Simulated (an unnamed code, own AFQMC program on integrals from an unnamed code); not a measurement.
**The scandium atom (doublet): quantum Monte Carlo beside coupled cluster, def2-TZVPP**

Aim: compute the scandium atom (doublet) with auxiliary-field quantum Monte Carlo on the same integrals as coupled cluster, and set the energies side by side.

Program: unnamed code, Gaussian basis, and an in-house AFQMC program on its integrals; all values are calculated. Level of theory: def2-TZVPP, frozen cores. These are calculated values, not measurements.

The runs, in order: Full CI; PBE (unrestricted); CCSD(T) on UHF; Full CI; r2SCAN (unrestricted); PBE0 (unrestricted); B3LYP (unrestricted); wB97M-V (unrestricted); Full CI (quartet); B2PLYP (unrestricted); Phaseless AFQMC, CISD trial on UHF; Phaseless AFQMC, single-determinant trial on UHF; Free-projection AFQMC, CISD trial on UHF.

## 1. The atom

A free atom, in its lowest state of this spin that the program finds.

1 atom, charge 0, spin multiplicity 2.

## 2. Full CI

Input file in.yaml:

```yaml
crystal:
  periodic: [false, false, false]
  atoms:
    - {symbol: Sc, position_ang: [0.000000, 0.000000, 0.000000]}
basis:
  gaussian: {orbitals: def2-TZVPP}
magnetization: {spin_polarized: false, initial_magnetization: 1}
correlation: {method: fci, electrons: outside_noble_gas}
```

The run is started by

```bash
$ dft run in.yaml --threads 1 --pin off --events-out ev --progress --plain --max-ram 24576MiB --backend cuda --devices 0, --max-vram 18GiB
```

Output:

```text
Functional definition: HF
  name "HF"
  cite "Fock, Z. Phys. 61, 126 (1930) doi:10.1007/BF01340294"
  parent pbe
  exchange = exact_x
  correlation = 0
675 factors; integrals over basis functions are off by at most 4.1e-8 eV
mean field evaluation 1: about -20669.5763 eV, gradient 1.1e1 eV
mean field evaluation 2: about -20669.5844 eV, gradient 1.1e1 eV
mean field evaluation 4: about -20670.2092 eV, gradient 4.2e-1 eV
mean field evaluation 8: about -20670.2091 eV, gradient 1.1e-1 eV
mean field evaluation 16: about -20670.2104 eV, gradient 2.6e-2 eV
mean field evaluation 32: about -20670.3927 eV, gradient 1.9e0 eV
mean field evaluation 64: about -20673.1266 eV, gradient 1.1e-1 eV
mean field evaluation 96: about -20670.2733 eV, gradient 1.3e-6 eV
mean field evaluation 128: about -20663.8626 eV, gradient 2.4e1 eV
mean field evaluation 160: about -20668.4074 eV, gradient 1.3e0 eV
mean field evaluation 192: about -20673.1258 eV, gradient 1.8e-2 eV
mean field evaluation 224: about -20673.1266 eV, gradient 1.6e-3 eV
mean field evaluation 256: about -20673.1267 eV, gradient 3.1e-5 eV
mean field evaluation 288: about -20670.3168 eV, gradient 9.4e-1 eV
mean field evaluation 320: about -20670.2092 eV, gradient 1.2e-1 eV
mean field -20673.12665150 eV, -759.7233916941 hartree, gradient 1.8e-6 eV, S^2 0.750000; 18 other end points of the search recorded, 0 dependent functions left out
mean field evaluation 352: about -20670.9848 eV, gradient 2.3e0 eV
mean field evaluation 384: about -20671.6894 eV, gradient 4.7e0 eV
mean field evaluation 416: about -20673.1555 eV, gradient 4.8e-1 eV
mean field evaluation 448: about -20673.1752 eV, gradient 1.2e-1 eV
mean field evaluation 480: about -20673.1797 eV, gradient 1.9e-2 eV
mean field evaluation 512: about -20673.1331 eV, gradient 2.7e0 eV
mean field evaluation 544: about -20671.9707 eV, gradient 1.6e-1 eV
mean field evaluation 576: about -20673.1715 eV, gradient 4.3e-2 eV
mean field evaluation 608: about -20673.1663 eV, gradient 1.9e-1 eV
mean field evaluation 640: about -20673.1800 eV, gradient 2.3e-4 eV
mean field evaluation 672: about -20673.1496 eV, gradient 3.4e-1 eV
mean field evaluation 704: about -20673.1715 eV, gradient 7.7e-3 eV
determinant -20673.12665150 eV, -759.7233916941 hartree, with singles and doubles -20674.24624212 eV, -759.7645358905 hartree
determinant -20670.27334583 eV, -759.6185346447 hartree, with singles and doubles -20671.52125128 eV, -759.6643943242 hartree
determinant -20670.21042491 eV, -759.6162223436 hartree, with singles and doubles -20671.83250285 eV, -759.6758326083 hartree
9 core orbitals not correlated: weight in the atoms' cores, before any rotation towards them, 1.000 or more for the frozen orbitals, at most 0.000 for the correlated occupied ones
reference -20673.12665150 eV, -759.7233916941 hartree; 2, 1 occupied and 53, 54 virtual orbitals, 675 factors
state -20674.25593611 eV, -759.7648921382 hartree
Total energy: -20674.25593611 eV, -759.7648921382 hartree
```

Run time: 19 s. Hardware: 1 × NVIDIA H100 80GB HBM3 with 1 thread of AMD EPYC 7R13 (Zen 3), shared host; peak host memory 1.6 GiB.

From the report: 10,476 determinants, symmetry Ag.

## 3. PBE (unrestricted)

Input file in.yaml:

```yaml
crystal:
  periodic: [false, false, false]
  atoms:
    - {symbol: Sc, position_ang: [0.000000, 0.000000, 0.000000]}
basis:
  gaussian: {orbitals: def2-TZVPP}
magnetization: {spin_polarized: true, initial_magnetization: 1}
hamiltonian: {xc: {name: PBE}}
output: {orbitals: {seedname: orbitals}}
```

The run is started by

```bash
$ dft run in.yaml --threads 1 --pin off --events-out ev --progress --plain --max-ram 8192MiB --backend cpu
```

Output:

```text
Functional definition: PBE
  name "PBE"
  cite "Perdew, Burke & Ernzerhof, Phys. Rev. Lett. 77, 3865 (1996) doi:10.1103/PhysRevLett.77.3865"
  parent pbe
  parameter kappa = 0.804
  parameter beta = 0.06672455060314922
  exchange = pbe_x(kappa = kappa, mu = beta*pi^2/3)
  correlation = pbe_c(beta = beta)
439 factors; their error is unknown
mean field evaluation 1: about -20675.0094 eV, gradient 4.8e1 eV
mean field evaluation 2: about -20661.9110 eV, gradient 8.1e1 eV
mean field evaluation 4: about -20690.8187 eV, gradient 4.4e0 eV
mean field evaluation 8: about -20691.0138 eV, gradient 1.9e-1 eV
mean field evaluation 16: about -20690.9766 eV, gradient 2.6e-4 eV
mean field evaluation 32: about -20690.9765 eV, gradient 6.4e-2 eV
mean field evaluation 64: about -20690.9766 eV, gradient 9.1e-6 eV
mean field evaluation 96: about -20688.6187 eV, gradient 1.4e1 eV
mean field evaluation 128: about -20690.8111 eV, gradient 1.3e0 eV
mean field evaluation 160: about -20690.9138 eV, gradient 2.7e0 eV
mean field evaluation 192: about -20690.9766 eV, gradient 4.2e-6 eV
mean field -20690.97658886 eV, -760.3793647931 hartree, gradient 4.4e-6 eV, S^2 1.102271; 9 other end points of the search recorded, 0 dependent functions left out
reference -20690.97661412 eV, -760.3793657213 hartree; 11, 10 occupied and 53, 54 virtual orbitals, 439 factors
Total energy: -20690.97661412 eV, -760.3793657213 hartree
```

Wall time 10 s (1 thread of AMD EPYC 7R13 (Zen 3), shared host); peak memory 1.6 GiB.

From the report: ⟨S²⟩ of the determinant 1.102 (pure doublet: 0.75).

## 4. CCSD(T) on UHF

in.yaml: that of step 3 with these lines changed.

```diff
@@ -7,3 +7,2 @@
 magnetization: {spin_polarized: true, initial_magnetization: 1}
-hamiltonian: {xc: {name: PBE}}
-output: {orbitals: {seedname: orbitals}}
+correlation: {method: ccsd_t, electrons: outside_noble_gas, hamiltonian_folder: ham}
```

The run is started by

```bash
$ dft run in.yaml --threads 1 --pin off --events-out ev --progress --plain --max-ram 24576MiB --backend cuda --devices 0, --max-vram 18GiB
```

Output:

```text
Functional definition: HF
  name "HF"
  cite "Fock, Z. Phys. 61, 126 (1930) doi:10.1007/BF01340294"
  parent pbe
  exchange = exact_x
  correlation = 0
430 factors; integrals over basis functions are off by at most 1.5e-4 eV
mean field evaluation 1: about -20671.7290 eV, gradient 6.4e0 eV
mean field evaluation 2: about -20671.7291 eV, gradient 6.4e0 eV
mean field evaluation 4: about -20673.0328 eV, gradient 2.3e0 eV
mean field evaluation 8: about -20673.1680 eV, gradient 2.8e-1 eV
mean field evaluation 16: about -20673.1687 eV, gradient 1.1e-2 eV
mean field evaluation 32: about -20673.1715 eV, gradient 1.1e-3 eV
mean field evaluation 64: about -20671.7277 eV, gradient 6.4e0 eV
mean field evaluation 96: about -20673.1018 eV, gradient 2.6e0 eV
mean field evaluation 128: about -20673.1715 eV, gradient 5.4e-3 eV
mean field evaluation 160: about -20673.1715 eV, gradient 2.6e-3 eV
mean field evaluation 192: about -20673.0975 eV, gradient 9.7e-1 eV
mean field evaluation 224: about -20672.1945 eV, gradient 3.5e0 eV
mean field evaluation 256: about -20673.1360 eV, gradient 5.0e-1 eV
mean field evaluation 288: about -20673.1798 eV, gradient 4.4e-2 eV
mean field evaluation 320: about -20668.4317 eV, gradient 1.6e1 eV
mean field evaluation 352: about -20671.4817 eV, gradient 2.9e0 eV
mean field evaluation 384: about -20670.9227 eV, gradient 2.1e-2 eV
mean field evaluation 416: about -20670.7116 eV, gradient 1.2e0 eV
mean field evaluation 448: about -20670.7734 eV, gradient 4.8e-1 eV
mean field evaluation 480: about -20670.6887 eV, gradient 4.2e-1 eV
mean field evaluation 512: about -20671.6216 eV, gradient 1.4e-3 eV
mean field evaluation 544: about -20670.3801 eV, gradient 2.8e0 eV
mean field evaluation 576: about -20669.6854 eV, gradient 8.8e0 eV
mean field evaluation 608: about -20673.1715 eV, gradient 5.5e-4 eV
mean field evaluation 640: about -20673.1706 eV, gradient 1.0e-2 eV
mean field evaluation 672: about -20671.6216 eV, gradient 1.0e-3 eV
mean field evaluation 704: about -20671.5679 eV, gradient 4.9e-1 eV
mean field evaluation 736: about -20671.3992 eV, gradient 3.3e-4 eV
mean field evaluation 768: about -20671.5781 eV, gradient 1.2e0 eV
mean field evaluation 800: about -20670.8987 eV, gradient 4.0e0 eV
mean field evaluation 832: about -20670.8295 eV, gradient 3.9e0 eV
mean field evaluation 864: about -20670.8303 eV, gradient 3.9e0 eV
mean field evaluation 896: about -20671.6216 eV, gradient 2.8e-4 eV
mean field evaluation 928: about -20671.2497 eV, gradient 4.3e-1 eV
mean field evaluation 960: about -20670.8251 eV, gradient 2.4e-4 eV
mean field evaluation 992: about -20670.8826 eV, gradient 6.2e-1 eV
mean field evaluation 1024: about -20666.2222 eV, gradient 2.1e0 eV
mean field evaluation 1056: about -20665.1157 eV, gradient 1.3e1 eV
mean field evaluation 1088: about -20670.1411 eV, gradient 2.3e0 eV
mean field evaluation 1120: about -20670.7089 eV, gradient 3.2e-1 eV
mean field evaluation 1152: about -20670.6919 eV, gradient 3.0e-1 eV
mean field evaluation 1184: about -20670.7788 eV, gradient 2.3e-1 eV
mean field evaluation 1216: about -20673.1496 eV, gradient 2.8e-1 eV
mean field -20673.17995604 eV, -759.7253505999 hartree, gradient 5.0e-6 eV, S^2 0.919431; 23 other end points of the search recorded, 0 dependent functions left out
determinant -20673.17995604 eV, -759.7253505999 hartree, with singles and doubles -20674.27614429 eV, -759.7656347749 hartree
determinant -20671.62161303 eV, -759.6680825506 hartree, with singles and doubles -20672.40719556 eV, -759.6969521759 hartree
determinant -20671.39915869 eV, -759.6599075044 hartree, with singles and doubles -20672.30709929 eV, -759.6932737059 hartree
determinant -20671.34321555 eV, -759.6578516317 hartree, with singles and doubles -20672.27604099 eV, -759.6921323346 hartree
determinant -20671.22330428 eV, -759.6534449737 hartree, with singles and doubles -20672.18221787 eV, -759.6886843984 hartree
determinant -20670.92282148 eV, -759.6424024347 hartree, with singles and doubles -20672.24047566 eV, -759.6908253326 hartree
determinant -20670.82507712 eV, -759.6388103956 hartree, with singles and doubles -20671.76141570 eV, -759.6732202039 hartree
determinant -20670.76978425 eV, -759.6367784201 hartree, with singles and doubles -20671.83044232 eV, -759.6757568855 hartree
determinant -20670.65743212 eV, -759.6326495555 hartree, with singles and doubles -20672.23279225 eV, -759.6905429726 hartree
determinant -20670.60285399 eV, -759.6306438465 hartree, with singles and doubles -20671.98350053 eV, -759.6813816708 hartree
determinant -20670.14947534 eV, -759.6139824883 hartree, with singles and doubles -20671.74272626 eV, -759.6725333796 hartree
determinant -20673.17152625 eV, -759.7250408109 hartree, with singles and doubles -20674.28745139 eV, -759.7660503033 hartree
determinant -20673.17995604 eV, -759.7253505999 hartree, with singles and doubles -20674.24155514 eV, -759.7643636471 hartree
determinant -20673.17152625 eV, -759.7250408109 hartree, with singles and doubles -20674.24386967 eV, -759.7644487046 hartree
9 core orbitals not correlated: weight in the atoms' cores, before any rotation towards them, 1.000 or more for the frozen orbitals, at most 0.000 for the correlated occupied ones
reference -20673.17152625 eV, -759.7250408109 hartree; 2, 1 occupied and 53, 54 virtual orbitals, 430 factors
second order -0.78357681 eV of doubles, -0.00000000 eV of singles
cycle   1  -1.07234313 eV  change    2.9e-7 eV  update   7.1e-6
cycle   2  -1.07234318 eV  change   -5.1e-8 eV  update   7.0e-6
cycle   3  -1.07234356 eV  change   -3.8e-7 eV  update   7.0e-6
cycle   4  -1.07234196 eV  change    1.6e-6 eV  update   6.1e-6
cycle   5  -1.07234082 eV  change    1.1e-6 eV  update   5.3e-6
cycle   6  -1.07234112 eV  change   -3.0e-7 eV  update   4.5e-6
cycle   7  -1.07234191 eV  change   -7.9e-7 eV  update   3.0e-6
perturbative correction -0.02904051 eV, -0.0010672192 hartree
Total energy: -20674.27290867 eV, -759.7655158683 hartree
```

Wall time 16 s (1 × NVIDIA H100 80GB HBM3 with 1 thread of AMD EPYC 7R13 (Zen 3), shared host); peak host memory 1.6 GiB.

From the report: ⟨S²⟩ of the determinant 0.762 (pure doublet: 0.75); correlation -1.1014 eV; T1 0.026; largest double amplitude 0.15.

This run also writes the integrals to the folder ham.

## 5. Full CI

Input file in.yaml:

```yaml
hamiltonian:
  integrals:
    folder: ../ham
correlation: {method: fci}
```

Same command.

Output:

```text
Functional definition: HF
  name "HF"
  cite "Fock, Z. Phys. 61, 126 (1930) doi:10.1007/BF01340294"
  parent pbe
  exchange = exact_x
  correlation = 0
reference -20673.17152625 eV, -759.7250408109 hartree; 2, 1 occupied and 53, 54 virtual orbitals, 430 factors
state -20674.28807934 eV, -759.7660733800 hartree
Total energy: -20674.28807934 eV, -759.7660733800 hartree
```

Run time: 16 s. Hardware: 1 × NVIDIA H100 80GB HBM3 with 1 thread of AMD EPYC 7R13 (Zen 3), shared host; peak host memory 1.6 GiB.

From the report: 10,476 determinants.

## 6. r2SCAN (unrestricted)

Input file in.yaml:

```yaml
crystal:
  periodic: [false, false, false]
  atoms:
    - {symbol: Sc, position_ang: [0.000000, 0.000000, 0.000000]}
basis:
  gaussian: {orbitals: def2-TZVPP}
magnetization: {spin_polarized: true, initial_magnetization: 1}
hamiltonian: {xc: {name: r2SCAN}}
```

The run is started by

```bash
$ dft run in.yaml --threads 1 --pin off --events-out ev --progress --plain --max-ram 8192MiB --backend cpu
```

Output:

```text
Functional definition: r2SCAN
  name "r2SCAN"
  cite "Furness, Kaplan, Ning, Perdew & Sun, J. Phys. Chem. Lett. 11, 8208 (2020) doi:10.1021/acs.jpclett.0c02405"
  cite "Furness, Kaplan, Ning, Perdew & Sun, J. Phys. Chem. Lett. 11, 9248 (2020) doi:10.1021/acs.jpclett.0c03077"
  parent r2scan
  parameter k0 = 0.174
  parameter k1 = 0.065
  parameter a1 = 4.9479
  exchange = r2scan_x(k0 = k0, k1 = k1, a1 = a1)
  correlation = r2scan_c
439 factors; their error is unknown
mean field evaluation 1: about -20680.5071 eV, gradient 4.7e1 eV
mean field evaluation 2: about -20671.2614 eV, gradient 7.4e1 eV
mean field evaluation 4: about -20695.7460 eV, gradient 4.6e0 eV
mean field evaluation 8: about -20695.8688 eV, gradient 2.2e0 eV
mean field evaluation 16: about -20696.0468 eV, gradient 9.7e-5 eV
mean field evaluation 32: about -20696.0469 eV, gradient 1.3e-5 eV
mean field evaluation 64: about -20696.0558 eV, gradient 1.5e-1 eV
mean field evaluation 96: about -20696.0469 eV, gradient 1.1e-3 eV
mean field evaluation 128: about -20695.0259 eV, gradient 1.4e0 eV
mean field evaluation 160: about -20695.5259 eV, gradient 3.8e0 eV
mean field evaluation 192: about -20695.7938 eV, gradient 2.4e-1 eV
mean field -20696.04686262 eV, -760.5656939170 hartree, gradient 1.3e-5 eV, S^2 1.252291; 12 other end points of the search recorded, 0 dependent functions left out
reference -20696.04689018 eV, -760.5656949298 hartree; 11, 10 occupied and 53, 54 virtual orbitals, 439 factors
Total energy: -20696.04689018 eV, -760.5656949298 hartree
```

Run time: 32 s. Hardware: 1 thread of AMD EPYC 7R13 (Zen 3), shared host; peak memory 1.6 GiB.

From the report: ⟨S²⟩ of the determinant 1.252 (pure doublet: 0.75). The determinant is far from a pure spin state, so its energy mixes those of several spin states (harmless only where they are near-degenerate, as at dissociation).

## 7. PBE0 (unrestricted)

in.yaml: that of step 6 with these lines changed.

```diff
@@ -7,2 +7,3 @@
 magnetization: {spin_polarized: true, initial_magnetization: 1}
-hamiltonian: {xc: {name: r2SCAN}}
+hamiltonian: {xc: {name: PBE0}}
+output: {orbitals: {seedname: orbitals}}
```

Same command.

Output:

```text
Functional definition: PBE0
  name "PBE0"
  cite "Adamo & Barone, J. Chem. Phys. 110, 6158 (1999) doi:10.1063/1.478522"
  cite "Perdew, Burke & Ernzerhof, Phys. Rev. Lett. 77, 3865 (1996) doi:10.1103/PhysRevLett.77.3865"
  parent pbe
  parameter a = 0.25
  parameter kappa = 0.804
  parameter beta = 0.06672455060314922
  exchange = (1 - a)*pbe_x(kappa = kappa, mu = beta*pi^2/3) + a*exact_x
  correlation = pbe_c(beta = beta)
542 factors; their error is unknown
mean field evaluation 1: about -20691.6399 eV, gradient 8.0e0 eV
mean field evaluation 2: about -20691.8243 eV, gradient 4.9e0 eV
mean field evaluation 4: about -20691.9173 eV, gradient 1.5e-1 eV
mean field evaluation 8: about -20691.9189 eV, gradient 1.1e-1 eV
mean field evaluation 16: about -20692.0484 eV, gradient 5.3e-4 eV
mean field evaluation 32: about -20692.0484 eV, gradient 1.1e-4 eV
mean field -20692.04841667 eV, -760.4187537385 hartree, gradient 1.5e-6 eV, S^2 0.873664; 5 other end points of the search recorded, 0 dependent functions left out
reference -20692.04843533 eV, -760.4187544241 hartree; 11, 10 occupied and 53, 54 virtual orbitals, 542 factors
Total energy: -20692.04843533 eV, -760.4187544241 hartree
```

Run time: 5.5 s. Hardware: 1 thread of AMD EPYC 7R13 (Zen 3), shared host; peak memory 1.6 GiB.

From the report: ⟨S²⟩ of the determinant 0.874 (pure doublet: 0.75).

## 8. B3LYP (unrestricted)

in.yaml: that of step 7 with these lines changed.

```diff
@@ -7,3 +7,2 @@
 magnetization: {spin_polarized: true, initial_magnetization: 1}
-hamiltonian: {xc: {name: PBE0}}
-output: {orbitals: {seedname: orbitals}}
+hamiltonian: {xc: {name: B3LYP}}
```

Same command.

Output:

```text
Functional definition: B3LYP
  name "B3LYP"
  cite "Stephens, Devlin, Chabalowski & Frisch, J. Phys. Chem. 98, 11623 (1994) doi:10.1021/j100096a001"
  cite "Becke, Phys. Rev. A 38, 3098 (1988) doi:10.1103/PhysRevA.38.3098"
  cite "Lee, Yang & Parr, Phys. Rev. B 37, 785 (1988) doi:10.1103/PhysRevB.37.785"
  cite "Vosko, Wilk & Nusair, Can. J. Phys. 58, 1200 (1980) doi:10.1139/p80-159"
  parameter a0 = 0.2
  parameter ax = 0.72
  parameter ac = 0.81
  exchange = (1 - a0 - ax)*slater_x + ax*b88_x + a0*exact_x
  correlation = (1 - ac)*vwn_rpa_c + ac*lyp_c
542 factors; their error is unknown
mean field evaluation 1: about -20697.4163 eV, gradient 8.5e0 eV
mean field evaluation 2: about -20697.5903 eV, gradient 6.0e0 eV
mean field evaluation 4: about -20697.7249 eV, gradient 1.3e-1 eV
mean field evaluation 8: about -20697.8033 eV, gradient 8.8e-2 eV
mean field evaluation 16: about -20697.8171 eV, gradient 1.0e-3 eV
mean field evaluation 32: about -20697.8171 eV, gradient 2.9e-6 eV
mean field -20697.81710649 eV, -760.6307491792 hartree, gradient 3.8e-6 eV, S^2 0.824171; 5 other end points of the search recorded, 0 dependent functions left out
reference -20697.81724776 eV, -760.6307543708 hartree; 11, 10 occupied and 53, 54 virtual orbitals, 542 factors
Total energy: -20697.81724776 eV, -760.6307543708 hartree
```

Wall time 5.5 s (1 thread of AMD EPYC 7R13 (Zen 3), shared host); peak memory 1.6 GiB.

From the report: ⟨S²⟩ of the determinant 0.824 (pure doublet: 0.75).

## 9. wB97M-V (unrestricted)

in.yaml: that of step 8 with these lines changed.

```diff
@@ -7,2 +7,3 @@
 magnetization: {spin_polarized: true, initial_magnetization: 1}
-hamiltonian: {xc: {name: B3LYP}}
+hamiltonian: {xc: {name: wB97M-V}}
+output: {orbitals: {seedname: orbitals}}
```

The command is unchanged.

Output:

```text
Functional definition: wB97M-V
  name "wB97M-V"
  cite "Mardirossian & Head-Gordon, J. Chem. Phys. 144, 214110 (2016) doi:10.1063/1.4952647"
  cite "Becke, J. Chem. Phys. 107, 8554 (1997) doi:10.1063/1.475007"
  cite "Vydrov & Van Voorhis, J. Chem. Phys. 133, 244103 (2010) doi:10.1063/1.3521275"
  # Of w^i u^j: cxij and so on, Table III.
  parameter omega = 0.3/bohr
  parameter cx = 0.15
  parameter cx01 = 1.007
  parameter cx10 = 0.259
  parameter css00 = 0.443
  parameter css04 = -1.437
  parameter css10 = -4.535
  parameter css20 = -3.390
  parameter css43 = 4.278
  parameter cos00 = 1.000
  parameter cos10 = 1.358
  parameter cos20 = 2.924
  parameter cos21 = -8.812
  parameter cos60 = -1.390
  parameter cos61 = 9.142
  parameter b = 6.0
  parameter c = 0.01
  gx(w, u) = 1 - cx + cx01*u + cx10*w
  gss(w, u) = css00 + css04*u^4 + css10*w + css20*w^2 + css43*w^4*u^3
  gos(w, u) = cos00 + cos10*w + (cos20 + cos21*u)*w^2 + (cos60 + cos61*u)*w^6
  exchange = spin_sum(e_x_unif_sr(omega)*gx(b97_w, b97_u_x)) + cx*exact_x_sr(omega) + exact_x_lr(omega)
  correlation = spin_sum(e_c_pw_mod_same_spin*gss(b97_w, b97_u_same))
      + integral(e_c_pw_mod_opposite_spin*gos(b97_w_opposite, b97_u_opposite)) + vv10(b, c)
491 factors; their error is unknown
110 factors; integrals over basis functions are off by at most 8.9e-5 eV
mean field evaluation 1: about -20695.9127 eV, gradient 6.5e0 eV
mean field evaluation 2: about -20696.0927 eV, gradient 2.4e0 eV
mean field evaluation 4: about -20696.1310 eV, gradient 1.5e-1 eV
mean field evaluation 8: about -20696.1787 eV, gradient 2.6e-2 eV
mean field evaluation 16: about -20696.1917 eV, gradient 2.3e-2 eV
mean field evaluation 32: about -20696.1923 eV, gradient 1.6e-2 eV
mean field -20696.19169859 eV, -760.5710165405 hartree, gradient 9.4e-6 eV, S^2 0.753712; 5 other end points of the search recorded, 0 dependent functions left out
reference -20696.19172660 eV, -760.5710175699 hartree; 11, 10 occupied and 53, 54 virtual orbitals, 491 factors
Total energy: -20696.19172660 eV, -760.5710175699 hartree
```

It took 30 s on 1 thread of AMD EPYC 7R13 (Zen 3), shared host; peak memory 1.6 GiB.

From the report: ⟨S²⟩ of the determinant 0.754 (pure doublet: 0.75).

(Continued in part 2 of 2.)
